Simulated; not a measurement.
# C6H15GaO: one molecule under many settings

Aim: run C6H15GaO under a spread of inputs, and see what each costs and gives.

Computed with an electronic-structure code, Gaussian basis. Level: the settings change from run to run.

**1. The molecule**

An earlier PBE0-D4 in a triple-zeta def2 set relaxation fixed the geometry.

SMILES `C[CH](C)[Ga]([OH])[CH](C)C`, 23 atoms, charge 0, spin multiplicity 1.

Atoms are counted from 1 here; the program's logs count them from 0.

Bond lengths: C1–C2 1.523 Å, C1–H9 1.097 Å, C1–H10 1.095 Å, C1–H11 1.094 Å, C2–C3 1.527 Å, C2–Ga4 1.990 Å, C2–H12 1.098 Å, C3–H13 1.094 Å, C3–H14 1.095 Å, C3–H15 1.097 Å, Ga4–O5 1.805 Å, Ga4–C6 1.981 Å, O5–H16 0.959 Å, C6–C7 1.528 Å, C6–C8 1.525 Å, C6–H17 1.096 Å, C7–H18 1.094 Å, C7–H19 1.097 Å and more. Angles: C2–C1–H9 111.3°, C2–C1–H10 111.6°, C2–C1–H11 112.2°, H9–C1–H10 106.8°, H9–C1–H11 107.2°, H10–C1–H11 107.5°, C1–C2–C3 111.6°, C1–C2–Ga4 112.7°, C1–C2–H12 108.4°, C3–C2–Ga4 110.7°, C3–C2–H12 107.8°, Ga4–C2–H12 105.4°, C2–C3–H13 112.3°, C2–C3–H14 111.6°, C2–C3–H15 111.1°, H13–C3–H14 107.4°, H13–C3–H15 107.4°, H14–C3–H15 106.8° and more.

**2. PBE-QIDH/x2c-TZVPPall**

Options: high accuracy, the search for lower states set to light.

File in.yaml:

```yaml
crystal:
  periodic: [false, false, false]
  atoms:
    - {symbol: C, position_ang: [0.726538, 1.853508, -2.273448]}
    - {symbol: C, position_ang: [0.912649, 1.438374, -0.820126]}
    - {symbol: C, position_ang: [2.304004, 0.858749, -0.574460]}
    - {symbol: Ga, position_ang: [-0.493856, 0.176006, -0.197448]}
    - {symbol: O, position_ang: [-1.819380, -0.230313, -1.353845]}
    - {symbol: C, position_ang: [-0.684453, -0.831701, 1.497851]}
    - {symbol: C, position_ang: [-0.190446, -2.263538, 1.293579]}
    - {symbol: C, position_ang: [-2.126832, -0.816949, 1.991851]}
    - {symbol: H, position_ang: [1.498522, 2.567536, -2.584964]}
    - {symbol: H, position_ang: [0.797199, 0.994915, -2.949190]}
    - {symbol: H, position_ang: [-0.242928, 2.329134, -2.446563]}
    - {symbol: H, position_ang: [0.803949, 2.329832, -0.188189]}
    - {symbol: H, position_ang: [2.462706, 0.591041, 0.473920]}
    - {symbol: H, position_ang: [2.477064, -0.042314, -1.171982]}
    - {symbol: H, position_ang: [3.085665, 1.576568, -0.850797]}
    - {symbol: H, position_ang: [-1.748016, 0.207911, -2.203769]}
    - {symbol: H, position_ang: [-0.045391, -0.349818, 2.246616]}
    - {symbol: H, position_ang: [0.860272, -2.306586, 0.990863]}
    - {symbol: H, position_ang: [-0.284931, -2.843326, 2.220002]}
    - {symbol: H, position_ang: [-0.776757, -2.782140, 0.529182]}
    - {symbol: H, position_ang: [-2.475154, 0.192312, 2.228217]}
    - {symbol: H, position_ang: [-2.806756, -1.228268, 1.241177]}
    - {symbol: H, position_ang: [-2.233648, -1.420931, 2.901531]}
basis:
  gaussian: {orbitals: x2c-TZVPPall}
hamiltonian: {xc: {name: PBE-QIDH}}
accuracy: high
scf: {lower_state_search: light}
output: {forces: true}
```

Run with:

```sh
dft run in.yaml --threads 4 --pin off --events-out ev --progress --plain --max-ram 66560MiB --backend cuda --devices 0, --max-vram 37GiB
```

What it wrote, cut to the lines that bear on the results:

```text
Functional definition: PBE-QIDH
  name "PBE-QIDH"
  cite "Brémond, Sancho-García, Pérez-Jiménez & Adamo, J. Chem. Phys. 141, 031101 (2014) doi:10.1063/1.4890314"
  cite "Perdew, Burke & Ernzerhof, Phys. Rev. Lett. 77, 3865 (1996) doi:10.1103/PhysRevLett.77.3865"
[...]
8678 factors; integrals over basis functions are off by at most 2.3e-7 eV
[...]
mean field -61373.64322990 eV, -2255.4397881493 hartree, gradient 3.1e-8 eV, S^2 0.000000; 0 other end points of the search recorded, 0 dependent functions left out
16 core orbitals not correlated: weight in the atoms' cores, before any rotation towards them, 1.000 or more for the frozen orbitals, at most 0.000 for the correlated occupied ones
reference -61373.64323159 eV, -2255.4397882114 hartree; 29, 29 occupied and 430, 430 virtual orbitals, 8678 factors
second order -47.58137952 eV of doubles, -0.00000000 eV of singles
[...]
Total energy: -61389.50369143 eV, -2256.0226493599 hartree
Relativity: scalar
Atom 0 at     0.726538     1.853508    -2.273448 Å, force     0.016293     0.024275    -0.103109 eV/Å
Atom 1 at     0.912649     1.438374    -0.820126 Å, force    -0.135042    -0.028823     0.119184 eV/Å
Atom 2 at     2.304004     0.858749    -0.574460 Å, force     0.103690    -0.023355    -0.012830 eV/Å
Atom 3 at    -0.493856     0.176006    -0.197448 Å, force    -0.047801    -0.044401    -0.075285 eV/Å
[...]
Atom 7 at    -2.126832    -0.816949     1.991851 Å, force    -0.093387    -0.029357     0.036689 eV/Å
Atom 8 at     1.498522     2.567536    -2.584964 Å, force    -0.128154    -0.126770     0.071196 eV/Å
Atom 9 at     0.797199     0.994915    -2.949190 Å, force    -0.014025     0.134515     0.129986 eV/Å
Atom 10 at    -0.242928     2.329134    -2.446563 Å, force     0.159857    -0.088987     0.042006 eV/Å
Atom 11 at     0.803949     2.329832    -0.188189 Å, force     0.024564    -0.146218    -0.108104 eV/Å
Atom 12 at     2.462706     0.591041     0.473920 Å, force    -0.039813     0.047616    -0.174092 eV/Å
Atom 13 at     2.477064    -0.042314    -1.171982 Å, force    -0.046590     0.152115     0.094911 eV/Å
Atom 14 at     3.085665     1.576568    -0.850797 Å, force    -0.148713    -0.118123     0.044244 eV/Å
Atom 15 at    -1.748016     0.207911    -2.203769 Å, force     0.000914    -0.134898     0.289260 eV/Å
Atom 16 at    -0.045391    -0.349818     2.246616 Å, force    -0.110492    -0.086504    -0.120495 eV/Å
Atom 17 at     0.860272    -2.306586     0.990863 Å, force    -0.177924     0.020321     0.049256 eV/Å
Atom 18 at    -0.284931    -2.843326     2.220002 Å, force     0.010980     0.114326    -0.158885 eV/Å
Atom 19 at    -0.776757    -2.782140     0.529182 Å, force     0.088419     0.104589     0.122275 eV/Å
Atom 20 at    -2.475154     0.192312     2.228217 Å, force     0.070045    -0.166316    -0.045678 eV/Å
Atom 21 at    -2.806756    -1.228268     1.241177 Å, force     0.129907     0.067670     0.111203 eV/Å
Atom 22 at    -2.233648    -1.420931     2.901531 Å, force     0.033862     0.104289    -0.161626 eV/Å
Dipole moment:     0.326727     0.242022     0.039700 e Å
```

Run time: 36 s. Hardware: 1 × H100 (card shared with other runs) with 4 threads of AMD EPYC 7R13, shared host; peak host memory 9.1 GiB.

Largest force 0.319 eV/Å, dipole 1.96 D.

**3. BHLYP/aug-cc-pVDZ**

This run has charge -1, multiplicity 2, coordinates scaled by 1.12, a point charge of 0.50 e beside it, D3(BJ) dispersion, relativity set to scalar, high accuracy.

File in.yaml:

```yaml
crystal:
  periodic: [false, false, false]
  atoms:
    - {symbol: C, position_ang: [0.813723, 2.075929, -2.546262]}
    - {symbol: C, position_ang: [1.022167, 1.610978, -0.918541]}
    - {symbol: C, position_ang: [2.580484, 0.961799, -0.643395]}
    - {symbol: Ga, position_ang: [-0.553119, 0.197127, -0.221142]}
    - {symbol: O, position_ang: [-2.037705, -0.257951, -1.516307]}
    - {symbol: C, position_ang: [-0.766588, -0.931505, 1.677594]}
    - {symbol: C, position_ang: [-0.213300, -2.535163, 1.448809]}
    - {symbol: C, position_ang: [-2.382051, -0.914982, 2.230873]}
    - {symbol: H, position_ang: [1.678345, 2.875641, -2.895160]}
    - {symbol: H, position_ang: [0.892862, 1.114305, -3.303092]}
    - {symbol: H, position_ang: [-0.272079, 2.608630, -2.740151]}
    - {symbol: H, position_ang: [0.900423, 2.609411, -0.210772]}
    - {symbol: H, position_ang: [2.758231, 0.661966, 0.530790]}
    - {symbol: H, position_ang: [2.774311, -0.047391, -1.312619]}
    - {symbol: H, position_ang: [3.455945, 1.765756, -0.952892]}
    - {symbol: H, position_ang: [-1.957777, 0.232860, -2.468221]}
    - {symbol: H, position_ang: [-0.050838, -0.391796, 2.516210]}
    - {symbol: H, position_ang: [0.963505, -2.583376, 1.109767]}
    - {symbol: H, position_ang: [-0.319123, -3.184525, 2.486402]}
    - {symbol: H, position_ang: [-0.869967, -3.115997, 0.592684]}
    - {symbol: H, position_ang: [-2.772172, 0.215389, 2.495603]}
    - {symbol: H, position_ang: [-3.143567, -1.375660, 1.390118]}
    - {symbol: H, position_ang: [-2.501686, -1.591443, 3.249715]}
basis:
  gaussian: {orbitals: aug-cc-pVDZ, point_charges: [{charge: 0.50, position_ang: [6.411, 0.536, -0.398]}]}
total_charge: -1
magnetization: {spin_polarized: true, initial_magnetization: 1}
hamiltonian: {xc: {name: BHLYP}, dispersion: d3bj, pseudopotentials: {relativity: scalar}}
accuracy: high
output: {forces: true}
```

Same command.

What it wrote, cut to the lines that bear on the results:

```text
Functional definition: BHLYP
  name "BHLYP"
  cite "Becke, J. Chem. Phys. 98, 1372 (1993) doi:10.1063/1.464304"
  cite "Becke, Phys. Rev. A 38, 3098 (1988) doi:10.1103/PhysRevA.38.3098"
  cite "Lee, Yang & Parr, Phys. Rev. B 37, 785 (1988) doi:10.1103/PhysRevB.37.785"
[...]
6661 factors; integrals over basis functions are off by at most 1.1e-8 eV
[...]
mean field -61295.39963374 eV, -2252.5643890257 hartree, gradient 8.5e-8 eV, S^2 0.750197; 1 other end points of the search recorded, 0 dependent functions left out
[...]
reference -61295.39968472 eV, -2252.5643908993 hartree; 46, 45 occupied and 286, 287 virtual orbitals, 6661 factors
Total energy: -61296.03246816 eV, -2252.5876452620 hartree
Relativity: scalar
Atom 0 at     0.813723     2.075929    -2.546262 Å, force     0.022395     0.004855    -0.321961 eV/Å
[...]
Atom 13 at     2.774311    -0.047391    -1.312619 Å, force    -0.621236     2.691601     1.744360 eV/Å
Atom 14 at     3.455945     1.765756    -0.952892 Å, force    -2.250566    -2.196772     0.864552 eV/Å
Atom 15 at    -1.957777     0.232860    -2.468221 Å, force    -0.085222    -1.943416     4.116313 eV/Å
Atom 16 at    -0.050838    -0.391796     2.516210 Å, force    -1.926140    -1.477972    -2.226030 eV/Å
Atom 17 at     0.963505    -2.583376     1.109767 Å, force    -3.174130     0.323367     0.914738 eV/Å
Atom 18 at    -0.319123    -3.184525     2.486402 Å, force     0.242319     1.813882    -2.689899 eV/Å
Atom 19 at    -0.869967    -3.115997     0.592684 Å, force     1.679476     1.693259     2.278230 eV/Å
Atom 20 at    -2.772172     0.215389     2.495603 Å, force     1.197845    -2.970487    -0.751392 eV/Å
Atom 21 at    -3.143567    -1.375660     1.390118 Å, force     2.176214     1.227522     2.177450 eV/Å
Atom 22 at    -2.501686    -1.591443     3.249715 Å, force     0.430463     1.774803    -2.696707 eV/Å
Dipole moment:    -4.684554    -0.463971     0.495498 e Å
```

Wall time 24 s (1 × H100 (card shared with other runs) with 4 threads of AMD EPYC 7R13, shared host); peak host memory 1.8 GiB.

Largest force 4.553 eV/Å, ⟨S²⟩ 0.750.

**4. revPBE0/pcseg-2**

Options: coordinates scaled by 0.92, finite nuclei, high accuracy.

File in.yaml:

```yaml
crystal:
  periodic: [false, false, false]
  atoms:
    - {symbol: C, position_ang: [0.668415, 1.705227, -2.091572]}
    - {symbol: C, position_ang: [0.839637, 1.323304, -0.754515]}
    - {symbol: C, position_ang: [2.119683, 0.790049, -0.528503]}
    - {symbol: Ga, position_ang: [-0.454348, 0.161926, -0.181652]}
    - {symbol: O, position_ang: [-1.673829, -0.211888, -1.245538]}
    - {symbol: C, position_ang: [-0.629697, -0.765165, 1.378023]}
    - {symbol: C, position_ang: [-0.175210, -2.082455, 1.190093]}
    - {symbol: C, position_ang: [-1.956685, -0.751593, 1.832503]}
    - {symbol: H, position_ang: [1.378640, 2.362134, -2.378167]}
    - {symbol: H, position_ang: [0.733423, 0.915322, -2.713255]}
    - {symbol: H, position_ang: [-0.223493, 2.142803, -2.250838]}
    - {symbol: H, position_ang: [0.739633, 2.143445, -0.173134]}
    - {symbol: H, position_ang: [2.265689, 0.543757, 0.436006]}
    - {symbol: H, position_ang: [2.278899, -0.038928, -1.078223]}
    - {symbol: H, position_ang: [2.838812, 1.450442, -0.782733]}
    - {symbol: H, position_ang: [-1.608174, 0.191278, -2.027467]}
    - {symbol: H, position_ang: [-0.041760, -0.321833, 2.066887]}
    - {symbol: H, position_ang: [0.791451, -2.122059, 0.911594]}
    - {symbol: H, position_ang: [-0.262137, -2.615860, 2.042402]}
    - {symbol: H, position_ang: [-0.714616, -2.559569, 0.486848]}
    - {symbol: H, position_ang: [-2.277141, 0.176927, 2.049960]}
    - {symbol: H, position_ang: [-2.582216, -1.130007, 1.141883]}
    - {symbol: H, position_ang: [-2.054956, -1.307257, 2.669409]}
basis:
  gaussian: {orbitals: pcseg-2, nuclear_model: gaussian}
hamiltonian: {xc: {name: revPBE0}}
accuracy: high
```

Launched as before.

What it wrote, cut to the lines that bear on the results:

```text
Functional definition: revPBE0
  name "revPBE0"
  cite "Zhang & Yang, Phys. Rev. Lett. 80, 890 (1998) doi:10.1103/PhysRevLett.80.890"
  cite "Adamo & Barone, J. Chem. Phys. 110, 6158 (1999) doi:10.1063/1.478522"
  cite "Perdew, Burke & Ernzerhof, Phys. Rev. Lett. 77, 3865 (1996) doi:10.1103/PhysRevLett.77.3865"
[...]
8646 factors; integrals over basis functions are off by at most 1.1e-7 eV
[...]
mean field -60885.07850418 eV, -2237.4853656403 hartree, gradient 4.2e-8 eV, S^2 0.000000; 0 other end points of the search recorded, 0 dependent functions left out
reference -60885.07851027 eV, -2237.4853658640 hartree; 45, 45 occupied and 418, 418 virtual orbitals, 8646 factors
Total energy: -60885.07851027 eV, -2237.4853658640 hartree
```

Wall time 19 s (1 × H100 (card shared with other runs) with 4 threads of AMD EPYC 7R13, shared host); peak host memory 2.2 GiB.

**5. wB97/pcseg-2**

Set apart from the defaults: charge -1, multiplicity 2, restricted open-shell orbitals, atoms shaken by 0.08 Å.

File in.yaml:

```yaml
crystal:
  periodic: [false, false, false]
  atoms:
    - {symbol: C, position_ang: [0.775893, 1.789708, -2.267809]}
    - {symbol: C, position_ang: [1.071751, 1.328949, -0.788713]}
    - {symbol: C, position_ang: [2.286002, 0.890071, -0.700709]}
    - {symbol: Ga, position_ang: [-0.447308, 0.230438, -0.229367]}
    - {symbol: O, position_ang: [-1.653406, -0.484520, -1.407256]}
    - {symbol: C, position_ang: [-0.655003, -0.891034, 1.488409]}
    - {symbol: C, position_ang: [0.018142, -2.380910, 1.377338]}
    - {symbol: C, position_ang: [-2.172578, -0.780747, 1.880608]}
    - {symbol: H, position_ang: [1.531299, 2.615571, -2.493090]}
    - {symbol: H, position_ang: [0.879105, 0.947933, -2.903664]}
    - {symbol: H, position_ang: [-0.219268, 2.291735, -2.413102]}
    - {symbol: H, position_ang: [0.798074, 2.253263, -0.217846]}
    - {symbol: H, position_ang: [2.420138, 0.524455, 0.489742]}
    - {symbol: H, position_ang: [2.495497, -0.137095, -1.144283]}
    - {symbol: H, position_ang: [2.898905, 1.586042, -0.841138]}
    - {symbol: H, position_ang: [-1.752500, 0.182601, -2.116356]}
    - {symbol: H, position_ang: [0.015348, -0.470440, 2.210324]}
    - {symbol: H, position_ang: [0.798387, -2.342171, 1.068464]}
    - {symbol: H, position_ang: [-0.364297, -2.862698, 2.330343]}
    - {symbol: H, position_ang: [-0.847928, -2.728457, 0.559981]}
    - {symbol: H, position_ang: [-2.606636, 0.205612, 2.256439]}
    - {symbol: H, position_ang: [-2.756299, -1.153780, 1.284345]}
    - {symbol: H, position_ang: [-2.296917, -1.534689, 2.923824]}
basis:
  gaussian: {orbitals: pcseg-2}
total_charge: -1
magnetization: {spin_polarized: false, initial_magnetization: 1}
hamiltonian: {xc: {name: wB97}}
```

Launched as before.

What it wrote, cut to the lines that bear on the results:

```text
Functional definition: wB97
  name "wB97"
  cite "Chai & Head-Gordon, J. Chem. Phys. 128, 084106 (2008) doi:10.1063/1.2834918"
  cite "Becke, J. Chem. Phys. 107, 8554 (1997) doi:10.1063/1.475007"
[...]
  # The coefficients of nought are those of the uniform gas.
[...]
      + integral(e_c_pw_opposite_spin*poly(b97_u_opposite, 1, cos1, cos2, cos3, cos4))
2272 factors; their error is unknown
804 factors; integrals over basis functions are off by at most 1.9e-5 eV
[...]
mean field -60892.61980561 eV, -2237.7625033562 hartree, gradient 5.3e-5 eV, S^2 0.750000; 2 other end points of the search recorded, 0 dependent functions left out
reference -60892.61979298 eV, -2237.7625028918 hartree; 46, 45 occupied and 417, 418 virtual orbitals, 2272 factors
Total energy: -60892.61979298 eV, -2237.7625028918 hartree
```

It took 16 s on 1 × H100 (card shared with other runs) with 4 threads of AMD EPYC 7R13, shared host; peak host memory 1.3 GiB.

**6. wPBEh/x2c-TZVPPall**

This run has unrestricted orbitals, finite nuclei.

File in.yaml:

```yaml
crystal:
  periodic: [false, false, false]
  atoms:
    - {symbol: C, position_ang: [0.726538, 1.853508, -2.273448]}
    - {symbol: C, position_ang: [0.912649, 1.438374, -0.820126]}
    - {symbol: C, position_ang: [2.304004, 0.858749, -0.574460]}
    - {symbol: Ga, position_ang: [-0.493856, 0.176006, -0.197448]}
    - {symbol: O, position_ang: [-1.819380, -0.230313, -1.353845]}
    - {symbol: C, position_ang: [-0.684453, -0.831701, 1.497851]}
    - {symbol: C, position_ang: [-0.190446, -2.263538, 1.293579]}
    - {symbol: C, position_ang: [-2.126832, -0.816949, 1.991851]}
    - {symbol: H, position_ang: [1.498522, 2.567536, -2.584964]}
    - {symbol: H, position_ang: [0.797199, 0.994915, -2.949190]}
    - {symbol: H, position_ang: [-0.242928, 2.329134, -2.446563]}
    - {symbol: H, position_ang: [0.803949, 2.329832, -0.188189]}
    - {symbol: H, position_ang: [2.462706, 0.591041, 0.473920]}
    - {symbol: H, position_ang: [2.477064, -0.042314, -1.171982]}
    - {symbol: H, position_ang: [3.085665, 1.576568, -0.850797]}
    - {symbol: H, position_ang: [-1.748016, 0.207911, -2.203769]}
    - {symbol: H, position_ang: [-0.045391, -0.349818, 2.246616]}
    - {symbol: H, position_ang: [0.860272, -2.306586, 0.990863]}
    - {symbol: H, position_ang: [-0.284931, -2.843326, 2.220002]}
    - {symbol: H, position_ang: [-0.776757, -2.782140, 0.529182]}
    - {symbol: H, position_ang: [-2.475154, 0.192312, 2.228217]}
    - {symbol: H, position_ang: [-2.806756, -1.228268, 1.241177]}
    - {symbol: H, position_ang: [-2.233648, -1.420931, 2.901531]}
basis:
  gaussian: {orbitals: x2c-TZVPPall, nuclear_model: gaussian}
magnetization: {spin_polarized: true, initial_magnetization: 0}
hamiltonian: {xc: {name: wPBEh}}
```

Same command.

What it wrote, cut to the lines that bear on the results:

```text
Functional definition: wPBEh
  name "wPBEh"
  cite "Heyd, Scuseria & Ernzerhof, J. Chem. Phys. 118, 8207 (2003) doi:10.1063/1.1564060"
  cite "Krukau, Vydrov, Izmaylov & Scuseria, J. Chem. Phys. 125, 224106 (2006) doi:10.1063/1.2404663"
  cite "Heyd & Scuseria, J. Chem. Phys. 120, 7274 (2004) doi:10.1063/1.1668634"
  cite "Ernzerhof & Perdew, J. Chem. Phys. 109, 3313 (1998) doi:10.1063/1.476928"
  cite "Perdew, Burke & Ernzerhof, Phys. Rev. Lett. 77, 3865 (1996) doi:10.1103/PhysRevLett.77.3865"
  parent pbe
[...]
2521 factors; their error is unknown
170 factors; integrals over basis functions are off by at most 2.5e-7 eV
[...]
mean field -61401.26849989 eV, -2256.4549980962 hartree, gradient 7.6e-5 eV, S^2 0.000000; 0 other end points of the search recorded, 0 dependent functions left out
reference -61401.26856147 eV, -2256.4550003592 hartree; 45, 45 occupied and 430, 430 virtual orbitals, 2521 factors
Total energy: -61401.26856147 eV, -2256.4550003592 hartree
Relativity: scalar
```

Wall time 15 s (1 × H100 (card shared with other runs) with 4 threads of AMD EPYC 7R13, shared host); peak host memory 1.2 GiB.

⟨S²⟩ 0.000.

**7. B97/aug-cc-pVTZ**

Options: the search for lower states set to light.

in.yaml, as its differences from that of step 6:

```diff
@@ -27,4 +27,5 @@
 basis:
-  gaussian: {orbitals: x2c-TZVPPall, nuclear_model: gaussian}
-magnetization: {spin_polarized: true, initial_magnetization: 0}
-hamiltonian: {xc: {name: wPBEh}}
+  gaussian: {orbitals: aug-cc-pVTZ}
+hamiltonian: {xc: {name: B97}}
+scf: {lower_state_search: light}
+output: {forces: true}
```

Same command.

What it wrote, cut to the lines that bear on the results:

```text
Functional definition: B97
  name "B97"
  cite "Becke, J. Chem. Phys. 107, 8554 (1997) doi:10.1063/1.475007"
[...]
      + integral(e_c_pw_opposite_spin*poly(b97_u_opposite, cos0, cos1, cos2))
2840 factors; their error is unknown
[...]
mean field -60891.84858371 eV, -2237.7341614740 hartree, gradient 1.2e-5 eV, S^2 0.000000; 0 other end points of the search recorded, 0 dependent functions left out
[...]
reference -60891.84864293 eV, -2237.7341636502 hartree; 45, 45 occupied and 681, 681 virtual orbitals, 2840 factors
Total energy: -60891.84864293 eV, -2237.7341636502 hartree
Atom 0 at     0.726538     1.853508    -2.273448 Å, force    -0.033262     0.108961    -0.283277 eV/Å
Atom 1 at     0.912649     1.438374    -0.820126 Å, force    -0.101036     0.127272     0.162201 eV/Å
Atom 2 at     2.304004     0.858749    -0.574460 Å, force     0.284781    -0.096685     0.064209 eV/Å
[...]
Atom 13 at     2.477064    -0.042314    -1.171982 Å, force     0.018838    -0.025906    -0.011945 eV/Å
Atom 14 at     3.085665     1.576568    -0.850797 Å, force     0.038414     0.015750    -0.001674 eV/Å
Atom 15 at    -1.748016     0.207911    -2.203769 Å, force    -0.033686    -0.002364    -0.055845 eV/Å
Atom 16 at    -0.045391    -0.349818     2.246616 Å, force     0.010318     0.006698     0.022313 eV/Å
Atom 17 at     0.860272    -2.306586     0.990863 Å, force     0.030154    -0.015460    -0.004209 eV/Å
Atom 18 at    -0.284931    -2.843326     2.220002 Å, force     0.007006    -0.033544     0.025010 eV/Å
Atom 19 at    -0.776757    -2.782140     0.529182 Å, force    -0.005801    -0.028086    -0.015876 eV/Å
Atom 20 at    -2.475154     0.192312     2.228217 Å, force    -0.018644     0.027765     0.013312 eV/Å
Atom 21 at    -2.806756    -1.228268     1.241177 Å, force    -0.030535    -0.012548     0.000076 eV/Å
Atom 22 at    -2.233648    -1.420931     2.901531 Å, force    -0.021846    -0.012751     0.033566 eV/Å
Dipole moment:     0.325838     0.242209     0.048361 e Å
```

Run time: 18 s. Hardware: 1 × H100 (card shared with other runs) with 4 threads of AMD EPYC 7R13, shared host; peak host memory 1.5 GiB.

Largest force 0.311 eV/Å, dipole 1.96 D.

[end of part 1 of 2]
